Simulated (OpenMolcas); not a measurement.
# Er³⁺ among point charges: CASSCF levels and susceptibility

Aim: the splitting of the states of Er³⁺ in the field of 6 point charges, its lowest levels with spin-orbit coupling and its magnetic susceptibility.

Method: state-averaged CASSCF, spin-orbit coupling by RASSI with atomic mean-field integrals. Code: OpenMolcas 26.06.

## (1) Starting point

* Species: Er³⁺ (erbium, Z = 68, 65 electrons)
* Basis: ANO-RCC-VDZP [7s6p4d2f1g], 68 functions
* Scalar Hamiltonian: DKH2, point nucleus
* Inactive shells: 1s 2s 2p 3s 3p 3d 4s 4p 4d 5s 5p
* Active space: 11 electrons in 7 orbitals (4f)
* Some configurations of this space: 4f¹¹
* Orbitals: optimised for the highest spin of each parity, averaged over all roots

The outer shells:

4f11
```
4f [↑↓][↑↓][↑↓][↑↓][↑ ][↑ ][↑ ]
```

The ion sits among 6 point charges of -0.5 e arranged as a trigonal prism (D3h), 3.32 Å from the ion, with a polar angle of 48.1° against the regular 49.1°.

Each step is its own input file, run in one work folder so that later steps find the files of earlier ones. Labels, J, g values, rates, χT and fits are worked out afterwards by a script from the matrices that RASSI stores.

## (2) Basis and integrals

File a.inp:

```
&GATEWAY
Coord
1

Er 0.0 0.0 0.0
Basis=ANO-RCC-VDZP
Group=NoSym
NoMove
AngMom=0.0 0.0 0.0
AMFI
XField
6 Angstrom 0
2.471811 0.000000 2.216428 -0.500000
-1.235905 2.140651 2.216428 -0.500000
-1.235905 -2.140651 2.216428 -0.500000
2.471811 0.000000 -2.216428 -0.500000
-1.235905 2.140651 -2.216428 -0.500000
-1.235905 -2.140651 -2.216428 -0.500000
&SEWARD
```

Command:

```
$ OMP_NUM_THREADS=1 MOLCAS_MEM=2252 MOLCAS_PROJECT=a pymolcas a.inp > a.log
```

The log of the run:

```text
Basis set label: ER.ANO-RCC...7S6P4D2F1G.

      Electronic valence basis set:
      ------------------
      Associated Effective Charge  68.000000 au
      Associated Actual Charge     68.000000 au
      Nuclear Model: Point charge

      Shell  nPrim  nBasis  Cartesian Spherical Contaminant
         s      25       7        X
         p      22       6        X
         d      15       4                 X
         f      11       2                 X
         g       4       1                 X
                  Relativistic Douglas-Kroll-Hess integrals:
                    - DKH order of Hamiltonian: 2
                    - DKH order of Properties : 0
                  Atomic mean-field integrals
```

## (3) CASSCF: quartets, 35 roots

File a.inp:

```
&RASSCF
FileOrb=start.orb
Symmetry=1
Spin=4
nActEl=11 0 0
Inactive=27
Ras2=7
CIRoot=35 35 1
SDav=35
CIMx=300
Iter=120 100
PrWF=0.3
OrbListing=Nothing
MaxOrb=0
>>> COPY $Project.JobIph JOB001
```

Command:

```
$ OMP_NUM_THREADS=1 MOLCAS_MEM=2252 MOLCAS_PROJECT=a pymolcas a.inp > a.log
```

start.orb holds the contracted functions of the basis, ordered by shell, or the orbitals of the step before.

The log of the run:

```text
Wave function specifications:
      -----------------------------

      Number of closed shell electrons          54
      Number of electrons in active shells      11
      Max number of holes in RAS1 space          0
      Max nr of electrons in RAS3 space          0
      Number of inactive orbitals               27
      Number of active orbitals                  7
      Number of secondary orbitals              34
      Spin quantum number                      1.5
      State symmetry                             1
Orbital specifications:
      -----------------------

      Symmetry species                           1
                                                 a
      Frozen orbitals                            0
      Inactive orbitals                         27
      Active orbitals                            7
      RAS1 orbitals                              0
      RAS2 orbitals                              7
      RAS3 orbitals                              0
      Secondary orbitals                        34
      Deleted orbitals                           0
      Number of basis functions                 68
      Number of CSFs                            35
      Number of root(s) required                35
      Iter CI   SX   CI       RASSCF       Energy    max ROT     max BLB   max BLB  Level Ln srch  Step   QN
          iter iter root      energy       change     param      element    value   shift minimum  type update
 Nr of preliminary CI iterations:   1
      Total energies have been shifted. Add               -13000.00 au
        1   1    7    0   -74.14631097    0.00E+00  -6.55E-02   31  56 1  3.66E-01*  0.00   0.00    SX    NO
        2   1    8    0   -74.17918822   -3.29E-02* -7.26E-02   28  53 1 -3.64E-01*  0.00   0.00    SX    NO
        3   1    7    0   -74.15890408    2.03E-02*  7.33E-02   33  58 1  4.08E-01*  0.00   0.00    SX    NO
        4   1    8    0   -74.16540473   -6.50E-03*  7.53E-02   28  53 1 -3.80E-01*  0.00   0.00    SX    NO
        5   1    7    0   -74.14541390    2.00E-02*  4.09E-02   28  53 1  4.29E-01*  0.00   0.49    SX   YES
        6   1    6    0   -74.29783395   -1.52E-01*  2.48E-03   34  59 1 -2.33E-02*  0.00   0.94    QN   YES
        7   1    5    0   -74.29838907   -5.55E-04*  5.31E-04   34  59 1  5.28E-03*  0.00   0.85    QN   YES
        8   1    4    0   -74.29841066   -2.16E-05* -2.98E-05   34  59 1  1.56E-04*  0.00   1.02    QN   YES
        9   1    4    0   -74.29841072   -5.80E-08*  3.58E-06   25  40 1  2.11E-05   0.00   1.10    QN   YES
       10   1    3    0   -74.29841072   -6.29E-10   5.17E-07   24  35 1 -7.50E-07   0.00   1.02    QN   YES
      Convergence after 10 iterations
       11   1    3    0   -74.29841072   -1.82E-12   5.17E-07   33  46 1 -2.76E-07   0.00   1.02    QN   YES
      Natural orbitals and occupation numbers for root  1
      sym 1:   1.719950   1.335972   1.837534   1.335972   1.837535   1.215532   1.717505
      Natural orbitals and occupation numbers for root  2
      sym 1:   1.770510   1.415512   1.229490   1.609273   1.964864   1.425863   1.584488
      Natural orbitals and occupation numbers for root  3
      sym 1:   1.964318   1.768019   1.231981   1.420428   1.412568   1.587432   1.615254
::    RASSCF root number  1 Total energy: -13074.38124762
::    RASSCF root number  2 Total energy: -13074.38123575
::    RASSCF root number  3 Total energy: -13074.38123575
::    RASSCF root number  4 Total energy: -13074.38120158
::    RASSCF root number  5 Total energy: -13074.38120158
::    RASSCF root number  6 Total energy: -13074.38115079
::    RASSCF root number  7 Total energy: -13074.38114801
::    RASSCF root number  8 Total energy: -13074.38108667
::    RASSCF root number  9 Total energy: -13074.38108667
::    RASSCF root number 10 Total energy: -13074.38102430
::    RASSCF root number 11 Total energy: -13074.38102430
::    RASSCF root number 12 Total energy: -13074.38097710
::    RASSCF root number 13 Total energy: -13074.38097709
::    RASSCF root number 14 Total energy: -13074.29861058
::    RASSCF root number 15 Total energy: -13074.29860908
::    RASSCF root number 16 Total energy: -13074.29841178
::    RASSCF root number 17 Total energy: -13074.29838866
::    RASSCF root number 18 Total energy: -13074.29838866
::    RASSCF root number 19 Total energy: -13074.29830516
::    RASSCF root number 20 Total energy: -13074.29830516
::    RASSCF root number 21 Total energy: -13074.29828556
::    RASSCF root number 22 Total energy: -13074.25118585
::    RASSCF root number 23 Total energy: -13074.25118411
::    RASSCF root number 24 Total energy: -13074.25116380
::    RASSCF root number 25 Total energy: -13074.25116380
::    RASSCF root number 26 Total energy: -13074.25112550
::    RASSCF root number 27 Total energy: -13074.25112550
::    RASSCF root number 28 Total energy: -13074.25112478
::    RASSCF root number 29 Total energy: -13074.25112478
::    RASSCF root number 30 Total energy: -13074.25110844
```

## (4) CASSCF: doublets, 112 roots

File a.inp:

```
&RASSCF
FileOrb=start.orb
Symmetry=1
Spin=2
nActEl=11 0 0
Inactive=27
Ras2=7
CIRoot=112 112 1
SDav=112
CIMx=300
Iter=120 100
PrWF=0.3
OrbListing=Nothing
MaxOrb=0
CIOnly
>>> COPY $Project.JobIph JOB002
```

Command:

```
$ OMP_NUM_THREADS=1 MOLCAS_MEM=2252 MOLCAS_PROJECT=a pymolcas a.inp > a.log
```

The log of the run:

```text
Wave function specifications:
      -----------------------------

      Number of closed shell electrons          54
      Number of electrons in active shells      11
      Max number of holes in RAS1 space          0
      Max nr of electrons in RAS3 space          0
      Number of inactive orbitals               27
      Number of active orbitals                  7
      Number of secondary orbitals              34
      Spin quantum number                      0.5
      State symmetry                             1
Orbital specifications:
      -----------------------

      Symmetry species                           1
                                                 a
      Frozen orbitals                            0
      Inactive orbitals                         27
      Active orbitals                            7
      RAS1 orbitals                              0
      RAS2 orbitals                              7
      RAS3 orbitals                              0
      Secondary orbitals                        34
      Deleted orbitals                           0
      Number of basis functions                 68
      Number of CSFs                           112
      Number of root(s) required               112
      Iter CI   SX   CI       RASSCF       Energy    max ROT     max BLB   max BLB  Level Ln srch  Step   QN
          iter iter root      energy       change     param      element    value   shift minimum  type update
 Nr of preliminary CI iterations:   1
        1   1    0    0-13074.17350499    0.00E+00   0.00E+00   32  57 1 -1.06E-02*  0.00   0.00    SX    NO
      Natural orbitals and occupation numbers for root  1
      sym 1:   1.608083   1.559973   1.546056   1.607970   1.546056   1.571955   1.559907
      Natural orbitals and occupation numbers for root  2
      sym 1:   1.608083   1.559907   1.546056   1.607970   1.546056   1.571955   1.559973
      Natural orbitals and occupation numbers for root  3
      sym 1:   1.590093   1.574690   1.580666   1.509605   1.589950   1.574690   1.580307
::    RASSCF root number  1 Total energy: -13074.29990251
::    RASSCF root number  2 Total energy: -13074.29990251
::    RASSCF root number  3 Total energy: -13074.29987784
::    RASSCF root number  4 Total energy: -13074.29987784
::    RASSCF root number  5 Total energy: -13074.29985423
::    RASSCF root number  6 Total energy: -13074.29985397
::    RASSCF root number  7 Total energy: -13074.29983470
::    RASSCF root number  8 Total energy: -13074.29983470
::    RASSCF root number  9 Total energy: -13074.29982209
::    RASSCF root number 10 Total energy: -13074.29982209
::    RASSCF root number 11 Total energy: -13074.29981772
::    RASSCF root number 12 Total energy: -13074.27306068
::    RASSCF root number 13 Total energy: -13074.27306068
::    RASSCF root number 14 Total energy: -13074.27293788
::    RASSCF root number 15 Total energy: -13074.27293778
::    RASSCF root number 16 Total energy: -13074.27283629
::    RASSCF root number 17 Total energy: -13074.27283629
::    RASSCF root number 18 Total energy: -13074.27277010
::    RASSCF root number 19 Total energy: -13074.27277010
::    RASSCF root number 20 Total energy: -13074.27274721
::    RASSCF root number 21 Total energy: -13074.25875628
::    RASSCF root number 22 Total energy: -13074.25873700
::    RASSCF root number 23 Total energy: -13074.25873700
::    RASSCF root number 24 Total energy: -13074.25868024
::    RASSCF root number 25 Total energy: -13074.25868024
::    RASSCF root number 26 Total energy: -13074.25858914
::    RASSCF root number 27 Total energy: -13074.25858912
::    RASSCF root number 28 Total energy: -13074.25846882
::    RASSCF root number 29 Total energy: -13074.25846882
::    RASSCF root number 30 Total energy: -13074.25832638
```

CIOnly: the orbitals of an earlier block are kept, and only the CI is solved.

(Continued in part 2 of 2.)

The OpenMolcas run behind this took 47 s (wall time) on one thread of Intel Xeon Platinum 8488C (Sapphire Rapids). The host was shared with other jobs.
